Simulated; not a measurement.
# Ir2Ru3: one candidate of a structure search, part 4 of 4

The task: take a trial cell of Ir2Ru3 to zero force and stress.

DFT PBE, scalar-relativistic, plane waves, PAW.

### Step 6. A further run, with the input changed

Contents of input.yaml:

```yaml
crystal:
  lattice:
    - [0.71685348, 0.41387555, 5.85999487]
    - [-0.71685348, 0.41387555, 5.85999487]
    - [0.0, -0.82775109, 5.85999487]
  atoms:
    - { symbol: Ru, position: [0.1990265836, 0.1990265836, 0.1990265836] }
    - { symbol: Ru, position: [0.8009734164, 0.8009734164, 0.8009734164] }
    - { symbol: Ru, position: [0.0, 0.0, 0.0] }
    - { symbol: Ir, position: [0.3999136981, 0.3999136981, 0.3999136981] }
    - { symbol: Ir, position: [0.6000863019, 0.6000863019, 0.6000863019] }
basis:
  ecutwfc: 420
kpoints:
  mp_grid: { grid: [18, 18, 18] }
hamiltonian:
  xc: pbe
scf:
  occupations: { method: gaussian, width: 0.1 }
  max_iter: 80
output:
  forces: true
  eigenvalues: true
  stress: true
```

On the command line:

```sh
$ dft run input.yaml --threads 4 --pin off --max-ram 8192MiB --backend cpu --events-out ev --progress --plain --runs-dir out
```

Standard output:

```text
Warning: RAYON_NUM_THREADS=4 ignored (pool sized by the plan → 4); use --threads N
basis.fft_grid_basis auto: the FFT boxes are laid along the combinations [[1, 0, -1], [0, 1, -1], [0, 0, 1]] of the cell's own vectors, 1.434, 1.434 and 5.918 Å long. The dense box has 15×15×40 points. Along the cell's own vectors, as sized, it would have 40×40×40, 7.11 times as many. Of the 12 symmetry operations that the crystal satisfies within crystal.symmetry.tolerance (time reversal apart; of a slab, those that keep its plane) the dense box along the cell's own vectors carries 12, and the one as laid loses 8 of those. basis.fft_grid_basis: typed keeps the cell's own vectors: state it where this run's energies or levels are differenced outside the engine with another run's, or held beside a run that keeps those vectors.
Engine: dft, x86_64-unknown-linux-gnu
Pseudopotentials: kind: paw
Pseudopotential: Ru, paw, valence charge 16, recommended cutoff 420 eV (normal), Ru.paw
Pseudopotential: Ir, paw, valence charge 17, recommended cutoff 420 eV (normal), Ir.paw
Functional definition: PBE
  parameter kappa = 0.804
  parameter beta = 0.06672455060314922
  exchange = pbe_x(kappa = kappa, mu = beta*pi^2/3)
  correlation = pbe_c(beta = beta)
Crystal: 5 atoms, lattice volume = 10.432 Å³
Basis set: ecut = 420 eV, 217 PW (Γ), FFT grids on a1−a3, a2−a3, a3, exchange–correlation on 30×30×80 points (8 copies of the dense FFT grid, shifted against one another)
Bands: 50, of which v1, the nominal top of the filled ones, is band 41 counted from 1 (40 counted from 0)
Symmetry: 12 space group operations
Space group: R-3m (ITA 166), of the structure as read, at distance tolerance 2.2e-5 Å
k-points: 580 of 5832
Non-local potential: Ru, projectors of the file, l = 0: 3, l = 1: 2, l = 2: 2, l = 3: 1
Non-local potential: Ir, projectors of the file, l = 0: 3, l = 1: 2, l = 2: 2, l = 3: 1
PAW form: soft (Blöchl's): semilocal exchange-correlation on the pseudo side does not see the compensation charge
PAW one-centre angular grid: Ru, 590 points (default); XC on 64 Gauss nodes
PAW one-centre angular grid: Ir, 590 points (default); XC on 64 Gauss nodes
Initial density: superposition of atomic densities (neutral atoms: chi_scale 0, normalization atom), corrected by the library's trained network
Initial wavefunctions: pseudopotential atomic-orbital guess
Functional: x = pbe(κ = 0.804, μ = 0.2195149727645171), c = pbe(β = 0.06672455060314922)
SCF iter   1: F=—  HF=-76558.847296 eV  |F-HF|=—  |Δ(HF+E_count)|=         —  Δρ=2.12e1  dr2=1.30e5  ethr=1.77e-3  ⟨swp⟩=67.2  Hψ=1044762  notcnv=397  defer=3869
preconditioner: auto → LDOS  [metal: Δε(μ)=0.019 eV  Ē_g=67.615 eV  σ=0.100 eV  W_gap=0.10  n_scr=6 (ndim 8)  ℏωp=47.0 eV  f_vac=0.330  D(μ)=0.34/eV (n_scr^D=4)  β→1.0]
SCF iter   2: F=—  HF=-86589.146377 eV  |F-HF|=—  |Δ(HF+E_count)|=    1.00e4  Δρ=1.87e1  dr2=7.55e4  ethr=1.77e-3  ⟨swp⟩=46.0  Hψ=1417782  notcnv=7515  defer=5162
SCF iter   3: F=—  HF=-58203.566149 eV  |F-HF|=—  |Δ(HF+E_count)|=    2.84e4  Δρ=1.34e1  dr2=9.79e4  ethr=1.77e-3  ⟨swp⟩=46.0  Hψ=1277146  notcnv=7055  defer=5265
SCF iter   4: F=—  HF=-43484.596053 eV  |F-HF|=—  |Δ(HF+E_count)|=    1.47e4  Δρ=7.53e0  dr2=1.73e4  ethr=1.77e-3  ⟨swp⟩=35.8  Hψ=803623  notcnv=8  defer=4954
SCF iter   5: F=—  HF=-43715.784687 eV  |F-HF|=—  |Δ(HF+E_count)|=    2.31e2  Δρ=8.60e0  dr2=3.81e4  ethr=1.77e-3  ⟨swp⟩=37.2  Hψ=799577  notcnv=59  defer=4682
SCF iter   6: F=—  HF=-41519.965090 eV  |F-HF|=—  |Δ(HF+E_count)|=    2.20e3  Δρ=4.69e0  dr2=1.02e4  ethr=1.77e-3  ⟨swp⟩=27.5  Hψ=666692  notcnv=1  defer=4412
SCF iter   7: F=—  HF=-40215.771792 eV  |F-HF|=—  |Δ(HF+E_count)|=    1.30e3  Δρ=9.44e-1  dr2=2.72e2  ethr=1.77e-3  ⟨swp⟩=13.8  Hψ=273157  notcnv=0  defer=1658
SCF iter   8: F=—  HF=-40201.536640 eV  |F-HF|=—  |Δ(HF+E_count)|=    1.42e1  Δρ=6.72e-1  dr2=1.25e2  ethr=1.77e-3  ⟨swp⟩=10.8  Hψ=147028  notcnv=0  defer=1540
SCF iter   9: F=—  HF=-40199.224057 eV  |F-HF|=—  |Δ(HF+E_count)|=    2.31e0  Δρ=5.64e-1  dr2=1.10e2  ethr=1.77e-3  ⟨swp⟩=4.5  Hψ=62065  notcnv=0  defer=1478
SCF iter  10: F=—  HF=-40191.248576 eV  |F-HF|=—  |Δ(HF+E_count)|=    7.98e0  Δρ=3.15e-1  dr2=3.85e1  ethr=1.77e-3  ⟨swp⟩=7.0  Hψ=67352  notcnv=0  defer=1519
SCF iter  11: F=—  HF=-40187.273433 eV  |F-HF|=—  |Δ(HF+E_count)|=    3.98e0  Δρ=5.16e-2  dr2=1.43e-1  ethr=1.77e-3  ⟨swp⟩=1.0  Hψ=192111  notcnv=0
automatic band count: the SCF goes on with 59 bands, as 50 were too few: the levels above may hold too much charge
SCF iter  12: F=—  HF=-40187.296960 eV  |F-HF|=—  |Δ(HF+E_count)|=   2.35e-2  Δρ=3.58e-2  dr2=6.13e-1  ethr=1.75e-4  ⟨swp⟩=2.7  Hψ=58605  notcnv=0  defer=6149
SCF iter  13: F=—  HF=-40187.246901 eV  |F-HF|=—  |Δ(HF+E_count)|=   5.01e-2  Δρ=8.29e-3  dr2=1.66e-2  ethr=1.75e-4  ⟨swp⟩=3.1  Hψ=44117  notcnv=0  defer=6149
SCF iter  14: F=—  HF=-40187.245769 eV  |F-HF|=—  |Δ(HF+E_count)|=   1.13e-3  Δρ=2.12e-3  dr2=6.71e-4  ethr=2.03e-5  ⟨swp⟩=1.9  Hψ=32210  notcnv=0  defer=5974
SCF iter  15: F=—  HF=-40187.245710 eV  |F-HF|=—  |Δ(HF+E_count)|=   5.91e-5  Δρ=2.41e-4  dr2=1.09e-5  ethr=8.18e-7  ⟨swp⟩=2.4  Hψ=41654  notcnv=0  defer=5974
SCF iter  16: F=—  HF=-40187.245696 eV  |F-HF|=—  |Δ(HF+E_count)|=   1.41e-5  Δρ=2.86e-5  dr2=1.04e-7  ethr=1.22e-10  ⟨swp⟩=13.1  Hψ=250086  notcnv=0
SCF iter  17: F=-40187.245696 eV  HF=-40187.245696 eV  |F-HF|=2.47e-10  |Δ(HF+E_count)|=   1.47e-8  Δρ=2.46e-6  dr2=3.05e-10  ethr=1.22e-10  ⟨swp⟩=5.4  Hψ=104674  notcnv=0
Error: refused after 17 iterations: one_centre_occupation = 4.69e0 (threshold 2.00e0); read on the Ir atom at site 4 (counted from 0), in its partial waves of l = 1. The loop had accepted its state. The figure is how many electrons the atom's PAW partial-wave expansion lays in one spin orbital inside its sphere. Of a state that the partial waves describe, at an atom whose sphere does not reach far into another's, it is at most what a level can hold: about one, and more with the corrected tetrahedra; the threshold leaves room over one. Most likely the run has filled a ghost state, a level that the dataset's projectors bind and the atom lacks (a dataset that is sound under one functional can have one under another), or spheres, of atoms or of an atom and its images, overlap so deeply that the expansion counts electrons twice. The SCF's residuals do not see that, and the energy, the forces and the levels can be wrong by many eV: no result is given. To try: another dataset for the element (`hamiltonian.pseudopotentials`: `source: dft` if the run read another table, another `kind`, or another file under `paw`); where atoms stand so close that spheres overlap deeply, one of a smaller sphere or a norm-conserving one, and a check of the cell and the positions; where they do not, in a run that starts from atoms and not from what this one saved, a damped mixing, which may end on a state that leaves the ghost empty: `scf.mixing.preconditioner: none` with `scf.mixing.beta` at its default or smaller; at another step of the mixing, smaller or larger, or under a restart policy an SCF can converge to a state of higher free energy: the input reference at `scf.mixing.restart` says how to compare two converged runs, both of this deck on this dataset (the refused run is not one); this check reads filled levels alone, so hold a damped run's empty levels and gap against another dataset's. If no spheres overlap deeply and the dataset is of this program's library, report it, with the deck
```

Run time: 2.2 min. Hardware: 4 threads of Intel Xeon at 2.50GHz (Skylake/Cascade Lake), shared host; peak memory 0.69 GiB.

### Step 7. Why it ended so

The SCF settled after 17 cycles, but the program rejected the state: the PAW expansion on Ir puts 4.69 electrons into one spin orbital, where Pauli's rule allows one and the program refuses over 2. Such a state lies outside what the potentials can describe, so there is no result.

Lengths in ångström are taken as bohr, or scaled as if they were, so every distance is 0.53 of its value. The shortest distance in the input is 1.41 Å, between atoms 1 (Ru) and 2 (Ru).

Remedy: give the lengths in the unit that the input reads.

### Step 8. Results

This closing draws on all 4 parts. Changes of volume or cell count from the first structure of part 1.

```
                              quantity                                                                        value
symmetry at the end (tolerance 0.05 Å)                                                   space group R-3m (No. 166)
                     conventional cell  a = 2.709 Å, b = 2.709 Å, c = 33.221 Å, α = 90.00°, β = 90.00°, γ = 120.00°
                                volume                                                                14.08 Å³/atom
              energy over the elements                                                                +0.01 eV/atom
                       gap on the mesh                                                                 none (metal)
```

The space group R-3m (No. 166) is kept, and the volume per atom grows by 2.7 % from the first guess. The formation energy of this structure is too near zero to say whether it is bound against the elements. No finished test with a distortion of lower symmetry is shown, so the end may be a saddle point. The runs treat Ir without spin-orbit coupling. Other magnetic orders were not searched.
